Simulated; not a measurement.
# EuZrF4: a trial structure relaxed, part 4 of 4

Where does this trial cell of EuZrF4 go when cell and atoms are let free?

DFT PBE, scalar-relativistic, plane waves, PAW. The steps go on from the part before.

### Step 5. Variant: mp_grid.grid [5, 5, 4], dr2_threshold 1.0e-06

Input file input.yaml:

```yaml
crystal:
  lattice:
    - [4.0229407948, 0.0, 0.0]
    - [0.0, 4.0229407948, 0.0]
    - [0.0, 0.0, 5.6031273775]
  atoms:
    - { symbol: Eu, position: [0.5, 0.5, 0.0], spin: 7.39 }
    - { symbol: Zr, position: [0.0, 0.0, 0.5], spin: -0.99 }
    - { symbol: F, position: [0.0, 0.5, 0.2727822786] }
    - { symbol: F, position: [0.5, 0.0, 0.2727822786] }
    - { symbol: F, position: [0.0, 0.5, 0.7272177214] }
    - { symbol: F, position: [0.5, 0.0, 0.7272177214] }
basis:
  ecutwfc: 420
kpoints:
  mp_grid: { grid: [5, 5, 4] }
hamiltonian:
  xc: pbe
scf:
  occupations: { method: gaussian, width: 0.1 }
  convergence: { dr2_threshold: 1.0e-06 }
output:
  forces: true
  eigenvalues: true
  stress: true
magnetization:
  spin_polarized: true
```

Run with:

```
> dft run input.yaml --threads 1 --pin off --max-ram 2560MiB --backend cpu --events-out ev --progress --plain --runs-dir out
```

What it wrote:

```text
Warning: where an SCF of this run starts from atoms to list the orders of its open shells, Eu (site 0, from 0) starts with 6.32 μB on its 4f shell and 0.68 μB on its 5d shell, in the place of the 7.39 μB that the deck gives it: its open shells can hold no more by Hund's first rule. To start from spheres of the given moment, type scf.initial_density.shell_occupations: []
Warning: scf.convergence.dr2_threshold = 1e-6 eV is looser than this run's default, which is 1e-7 eV or tighter. The error in the forces grows as the threshold's square root, so leave the key out unless less accurate forces are enough
Warning: output.stress: scf.convergence.dr2_threshold = 1e-6 eV is looser than the 6e-10 eV advised for a printed stress (1e-10 eV for each atom of the cell: 6). What an SCF threshold leaves in a stress goes as its square root, and in the free energy as the threshold itself, and one threshold admits the most on a small cell: of the crystals measured, under no hybrid functional and no lock of the moments, on runs that ended without the residual-converged pass, on stresses that held no estimate of that error, the worst erred by over 100 MPa in a component at 1e-7 eV an atom and by under 5 at 1e-10. Set scf.convergence.dr2_threshold to 6e-10 eV or tighter. The threshold is an SCF's pass mark: one that does not reach it within its budget of iterations ends unconverged, or closes short of it on a stop that the run arms, and scf.convergence.dr2_threshold's page says what that costs each kind of run
Warning: RAYON_NUM_THREADS=1 ignored (pool sized by the plan → 1); use --threads N
Engine: dft, aarch64-unknown-linux-gnu
Pseudopotentials: kind: paw
Pseudopotential: Eu, paw, valence charge 17, recommended cutoff 420 eV (normal), Eu.paw
Pseudopotential: Zr, paw, valence charge 12, recommended cutoff 420 eV (normal), Zr.paw
Pseudopotential: F, paw, valence charge 7, recommended cutoff 420 eV (normal), F.paw
Functional definition: PBE
  parameter kappa = 0.804
  parameter beta = 0.06672455060314922
  exchange = pbe_x(kappa = kappa, mu = beta*pi^2/3)
  correlation = pbe_c(beta = beta)
Crystal: 6 atoms, lattice volume = 90.681 Å³
Basis set: ecut = 420 eV, 1771 PW (Γ), exchange–correlation on 54×54×80 points (8 copies of the dense FFT grid, shifted against one another)
Bands: 40, of which v1, the nominal top of the filled ones, is band 29 counted from 1 (28 counted from 0)
Symmetry: 16 space group operations
Space group: P4/mmm (ITA 123), of the structure as read, at distance tolerance 4.5e-5 Å
Magnetic group: BNS 123.339 (UNI 999), of the structure as read, at distance tolerance 4.5e-5 Å
k-points: 18 of 100
Non-local potential: Eu, projectors of the file, l = 0: 3, l = 1: 2, l = 2: 2, l = 3: 3
Non-local potential: Zr, projectors of the file, l = 0: 3, l = 1: 2, l = 2: 2, l = 3: 2
Non-local potential: F, projectors of the file, l = 0: 2, l = 1: 2, l = 2: 1
PAW form: soft (Blöchl's): semilocal exchange-correlation on the pseudo side does not see the compensation charge
PAW one-centre angular grid: Eu, 590 points (default); XC on 64 Gauss nodes
PAW one-centre angular grid: Zr, 590 points (default); XC on 64 Gauss nodes
PAW one-centre angular grid: F, 110 points (default); XC on 64 Gauss nodes
Initial density: superposition of atomic densities (chi_scale 0.1, normalization cell, long waves kept (reshape's long-wave potential 0.22 eV rms))
Starting moments: Σ|m| = 8.38 μB on 2 of 6 sites
Initial wavefunctions: pseudopotential atomic-orbital guess
Functional: x = pbe(κ = 0.804, μ = 0.2195149727645171), c = pbe(β = 0.06672455060314922)
SCF iter   1: F=—  HF=-16195.042334 eV  |F-HF|=—  |Δ(HF+E_count)|=         —  Δρ=8.31e-2 (↑4.17e-2 ↓8.31e-2)  dr2=2.62e1  dr2_m=9.72e-1  M=3.830 μB ∫|m|=8.885 μB  β_m=0.30  ethr=3.10e-3  ⟨swp⟩=5.7  Hψ=5150  notcnv=0
Mixer restart at iter 1: flushing history
preconditioner: auto → Kerker (q_TF=auto, 2.525 Å⁻¹)  [metal: Δε(μ)=0.014 eV  Ē_g=13.076 eV  σ=0.100 eV  W_gap=0.08  n_scr=28 (ndim 8)  ℏωp=26.7 eV  f_vac=0.000  D(μ)=14.87/eV (n_scr^D=244)]
spin=Collinear: Kerker preconditioning applied to the charge; magnetization (m = ρ↑ − ρ↓) channel mixes plain (no charge-response kernel on spin).
SCF iter   2: F=—  HF=-16193.488673 eV  |F-HF|=—  |Δ(HF+E_count)|=    1.55e0  Δρ=5.58e-2 (↑2.79e-2 ↓5.58e-2)  dr2=1.52e1  dr2_m=4.53e-1  M=3.917 μB ∫|m|=8.899 μB  β_m=0.63  ethr=3.10e-3  ⟨swp⟩=2.9  Hψ=3088  notcnv=0  defer=114
SCF iter   3: F=—  HF=-16190.041655 eV  |F-HF|=—  |Δ(HF+E_count)|=    3.45e0  Δρ=2.16e-2 (↑2.16e-2 ↓1.77e-2)  dr2=1.05e0  dr2_m=1.45e-1  M=4.790 μB ∫|m|=8.615 μB  β_m=0.67  ethr=3.10e-3  ⟨swp⟩=3.2  Hψ=3406  notcnv=0  defer=98
SCF iter   4: F=—  HF=-16190.650845 eV  |F-HF|=—  |Δ(HF+E_count)|=   6.09e-1  Δρ=1.32e-2 (↑1.32e-2 ↓9.90e-3)  dr2=2.87e-1  dr2_m=4.72e-2  M=4.953 μB ∫|m|=8.650 μB  β_m=0.84  ethr=1.84e-3  ⟨swp⟩=2.9  Hψ=2565  notcnv=0  defer=98
SCF iter   5: F=—  HF=-16191.175964 eV  |F-HF|=—  |Δ(HF+E_count)|=   5.25e-1  Δρ=8.97e-3 (↑8.97e-3 ↓2.24e-3)  dr2=1.28e-1  dr2_m=1.30e-2  M=5.068 μB ∫|m|=8.724 μB  β_m=0.92  ethr=5.03e-4  ⟨swp⟩=3.2  Hψ=3130  notcnv=0  defer=143
SCF iter   6: F=—  HF=-16191.305039 eV  |F-HF|=—  |Δ(HF+E_count)|=   1.29e-1  Δρ=3.12e-3 (↑3.12e-3 ↓1.75e-3)  dr2=2.32e-2  dr2_m=1.50e-3  M=5.055 μB ∫|m|=8.774 μB  β_m=0.84  ethr=2.24e-4  ⟨swp⟩=3.5  Hψ=2899  notcnv=0  defer=143
SCF iter   7: F=—  HF=-16191.295523 eV  |F-HF|=—  |Δ(HF+E_count)|=   9.52e-3  Δρ=1.95e-3 (↑1.95e-3 ↓1.39e-3)  dr2=1.86e-2  dr2_m=4.95e-4  M=5.039 μB ∫|m|=8.825 μB  β_m=0.90  ethr=4.07e-5  ⟨swp⟩=2.3  Hψ=2029  notcnv=0  defer=143
SCF iter   8: F=—  HF=-16191.293625 eV  |F-HF|=—  |Δ(HF+E_count)|=   1.90e-3  Δρ=7.78e-4 (↑7.58e-4 ↓7.78e-4)  dr2=3.95e-3  dr2_m=8.95e-5  M=5.036 μB ∫|m|=8.817 μB  β_m=0.95  ethr=3.26e-5  ⟨swp⟩=2.2  Hψ=2510  notcnv=0  defer=144
SCF iter   9: F=—  HF=-16191.293906 eV  |F-HF|=—  |Δ(HF+E_count)|=   2.81e-4  Δρ=3.65e-4 (↑3.62e-4 ↓3.65e-4)  dr2=8.73e-4  dr2_m=2.52e-5  M=5.036 μB ∫|m|=8.814 μB  β_m=0.97  ethr=6.93e-6  ⟨swp⟩=2.2  Hψ=1763  notcnv=0  defer=145
SCF iter  10: F=—  HF=-16191.295537 eV  |F-HF|=—  |Δ(HF+E_count)|=   1.63e-3  Δρ=1.17e-4 (↑1.17e-4 ↓1.16e-4)  dr2=9.58e-5  dr2_m=3.23e-6  M=5.034 μB ∫|m|=8.816 μB  β_m=0.99  ethr=1.53e-6  ⟨swp⟩=2.0  Hψ=2181  notcnv=0  defer=145
SCF iter  11: F=—  HF=-16191.295567 eV  |F-HF|=—  |Δ(HF+E_count)|=   3.02e-5  Δρ=4.20e-5 (↑4.20e-5 ↓2.98e-5)  dr2=1.06e-5  dr2_m=2.47e-7  M=5.034 μB ∫|m|=8.817 μB  β_m=0.99  ethr=1.68e-7  ⟨swp⟩=2.1  Hψ=2050  notcnv=0  defer=144
SCF iter  12: F=—  HF=-16191.295568 eV  |F-HF|=—  |Δ(HF+E_count)|=   1.17e-6  Δρ=2.22e-5 (↑2.22e-5 ↓1.65e-5)  dr2=2.14e-6  dr2_m=4.62e-8  M=5.034 μB ∫|m|=8.817 μB  β_m=1.00  ethr=1.86e-8  ⟨swp⟩=2.3  Hψ=1993  notcnv=0  defer=144
SCF iter  13: F=-16191.295569 eV  HF=-16191.295569 eV  |F-HF|=2.40e-9  |Δ(HF+E_count)|=   1.14e-6  Δρ=1.65e-5 (↑1.65e-5 ↓1.07e-5)  dr2=7.75e-7  dr2_m=3.28e-8  M=5.034 μB ∫|m|=8.817 μB  ethr=1.75e-9  ⟨swp⟩=10.3  Hψ=7648  notcnv=0
SCF 1 converged in 13 iterations: F = -16191.295569 eV  dr2 = 7.75e-7
SCF converged after 13 iterations
Magnetization: 5.0340 μB (31.0170 up, 25.9830 down)
Absolute magnetization: 8.8193 μB (∫|ρ↑−ρ↓|, with the PAW one-centre terms)
Spin contamination: 1.9176 ħ² per cell (⟨S²⟩ above its minimum at these occupations)
Per-site moments (μB) at R_I (Å): [(6.718614562105063, 1.0420931586769535), (-0.9101124457636679, 0.9819642632175412), (-0.030801651787402205, 0.9819642632175412), (-0.03080165178740216, 0.9819642632175412), (-0.030801651787401765, 0.9819642632175412), (-0.03080165178740153, 0.9819642632175412)]
Free energy (F): -16191.295569 eV
Harris-Foulkes:  -16191.295569 eV  (|F-HF|=2.40e-9)
Internal energy: -16191.291464 eV  (E = F + TS)
E sigma→0 (E₀):  -16191.293517 eV
Entropy (-TS):   -0.004105 eV (-0.684 meV/atom)
Fermi energy:    11.902132 eV
--- Per-component energies (eV) ---
  E_band       = -201.830989
  E_kinetic    = 1511.047130
  E_local      = -4811.262410  (includes V_loc(G=0)·N_el)
  E_nonlocal   = 858.035868
  E_hartree    = 1808.395936
  E_xc         = -658.103457
  E_vxc        = -802.906324  (∫ρ·V_xc dr)
  E_paw        = -10149.348042  (= ΣΔE_a)
  E_vpaw       = -573.559930  (= ΣTr[D̂ρ^β])
  E_aug_tail   = 0.008361  (compensation charges beyond the density's cutoff)
  E_ewald      = -4750.064850
  E_smearing   = -0.004105  (= −TS)
  E_closure    = 0.000000  (closes the sum)
  Σ components = -16191.295569   (vs F -16191.295569, Δ=0.00e0)
--- Forces (eV/Å), atoms counted from 1 ---
  atom   1  Eu     0.00000000     0.00000000     0.00000000
  atom   2  Zr     0.00000000     0.00000000     0.00000000
  atom   3  F      0.00000000     0.00000000    -0.02824780
  atom   4  F     -0.00000000     0.00000000    -0.02824780
  atom   5  F      0.00000000     0.00000000     0.02824780
  atom   6  F     -0.00000000     0.00000000     0.02824780
  max |Σ_I F_I| component: 2.78e-17 eV/Å
--- Stress (GPa, compression-positive) ---
       -0.012763       0.000000       0.000000
        0.000000      -0.012763       0.000000
        0.000000       0.000000       0.069786
  P = ⅓ Tr σ = 0.0148 GPa (0.148 kbar)
--- Band table (eV; the first three rows and the last of 36) ---
  k-point 0 ↑: bands = ["-38.0476", "-30.1527", "-16.5678", "-15.9771", "-15.9771", "-14.8249", "-14.5023", "-14.1855", "-14.1739", "-9.0300", "-9.0300", "-8.6993", "2.4026", "2.7684", "2.8323", "2.8323", "3.5349", "3.5349", "4.4820", "4.4820", "4.6074", "4.6074", "4.8208", "4.9400", "11.4145", "11.4189", "11.4189", "11.4739", "11.4992", "11.5291", "11.5291", "11.5816", "12.7027", "13.4376", "13.7258", "13.8156", "15.1365", "15.1365", "15.3624", "15.9692"]
  k-point 1 ↑: bands = ["-38.0476", "-30.1527", "-16.5582", "-15.9770", "-15.9770", "-14.8948", "-14.4747", "-14.2041", "-14.1177", "-9.0303", "-9.0303", "-8.7138", "2.6643", "2.9009", "2.9009", "2.9983", "3.3811", "3.3811", "4.4223", "4.5137", "4.5137", "4.6135", "4.6721", "4.6721", "11.4073", "11.4185", "11.4185", "11.4885", "11.5294", "11.5294", "11.5644", "11.9384", "13.0190", "13.5373", "13.6158", "14.1905", "15.1389", "15.1389", "15.2006", "15.7391"]
  k-point 2 ↑: bands = ["-38.0476", "-30.1527", "-16.5483", "-15.9769", "-15.9769", "-14.9551", "-14.4389", "-14.2425", "-14.0598", "-9.0307", "-9.0307", "-8.7284", "3.0695", "3.0695", "3.1282", "3.1400", "3.1400", "3.3803", "3.8325", "4.1410", "4.5349", "4.5349", "4.7342", "4.7342", "11.4004", "11.4180", "11.4180", "11.4817", "11.5298", "11.5298", "11.5507", "12.5997", "13.2309", "13.6563", "14.0250", "14.4138", "14.7772", "15.0219", "15.1413", "15.1413"]
  k-point 17 ↓: bands = ["-38.8467", "-27.0175", "-17.3328", "-17.3286", "-17.0696", "-14.5755", "-14.5634", "-14.2351", "-14.1909", "-6.8153", "-6.6623", "-6.6567", "2.5963", "3.0024", "3.1719", "3.2682", "3.4760", "3.6038", "4.1247", "4.3121", "4.4934", "4.5511", "4.5901", "4.8021", "11.6033", "11.6403", "12.5198", "13.0576", "13.2108", "14.2755", "15.4791", "15.8764", "16.0195", "16.1380", "16.1384", "16.1424", "16.1593", "16.1630", "16.3902", "16.4181"]
```

Run time: 25 s. Hardware: 1 thread of Arm Neoverse N1, shared host; peak memory 0.51 GiB.

```tsv
run	ending	energy change	pressure (GPa)	gap (eV)	abs. moment (μB)	force (eV/Å)	cycles	time
step 4	converged	0	0.0	0.00	8.80	0.00	-	5.5 min
variant	converged	+0.2 meV/atom	0.0	0.00	8.82	0.03	13	25 s
```

Changing the k-point mesh and convergence setting moves the energy by +0.2 meV/atom, and the largest force goes from 0.00 to 0.03 eV/Å. The energy is not variational in the mesh, so the sign tells nothing.

### Step 6. Outcome

What follows sums up all 4 parts. Changes of volume or cell count from the first structure of part 1.

| quantity | value |
| --- | --- |
| symmetry at the end (tolerance 0.05 Å) | space group P4/mmm (No. 123) |
| conventional cell | a = 4.023 Å, b = 4.023 Å, c = 5.603 Å, α = 90.00°, β = 90.00°, γ = 90.00° |
| volume | 15.11 Å³/atom |
| energy over the elements (uncorrected; H, N, O, F and Cl as molecules) | -3.10 eV/atom |
| gap on the mesh | none (metal) |
| total moment | 5.06 μB/cell |

**Reading.** The space group P4/mmm (No. 123) is kept, and the volume per atom shrinks by 13.3 % from the first guess. A negative formation energy is needed for stability but isn't enough; other structures and compounds were not set against it here. No finished test with a distortion of lower symmetry is shown, so the end may be a saddle point. The runs treat Eu without spin-orbit coupling. The open f shell has no Hubbard U here, which places its levels poorly. Other magnetic orders were not searched.
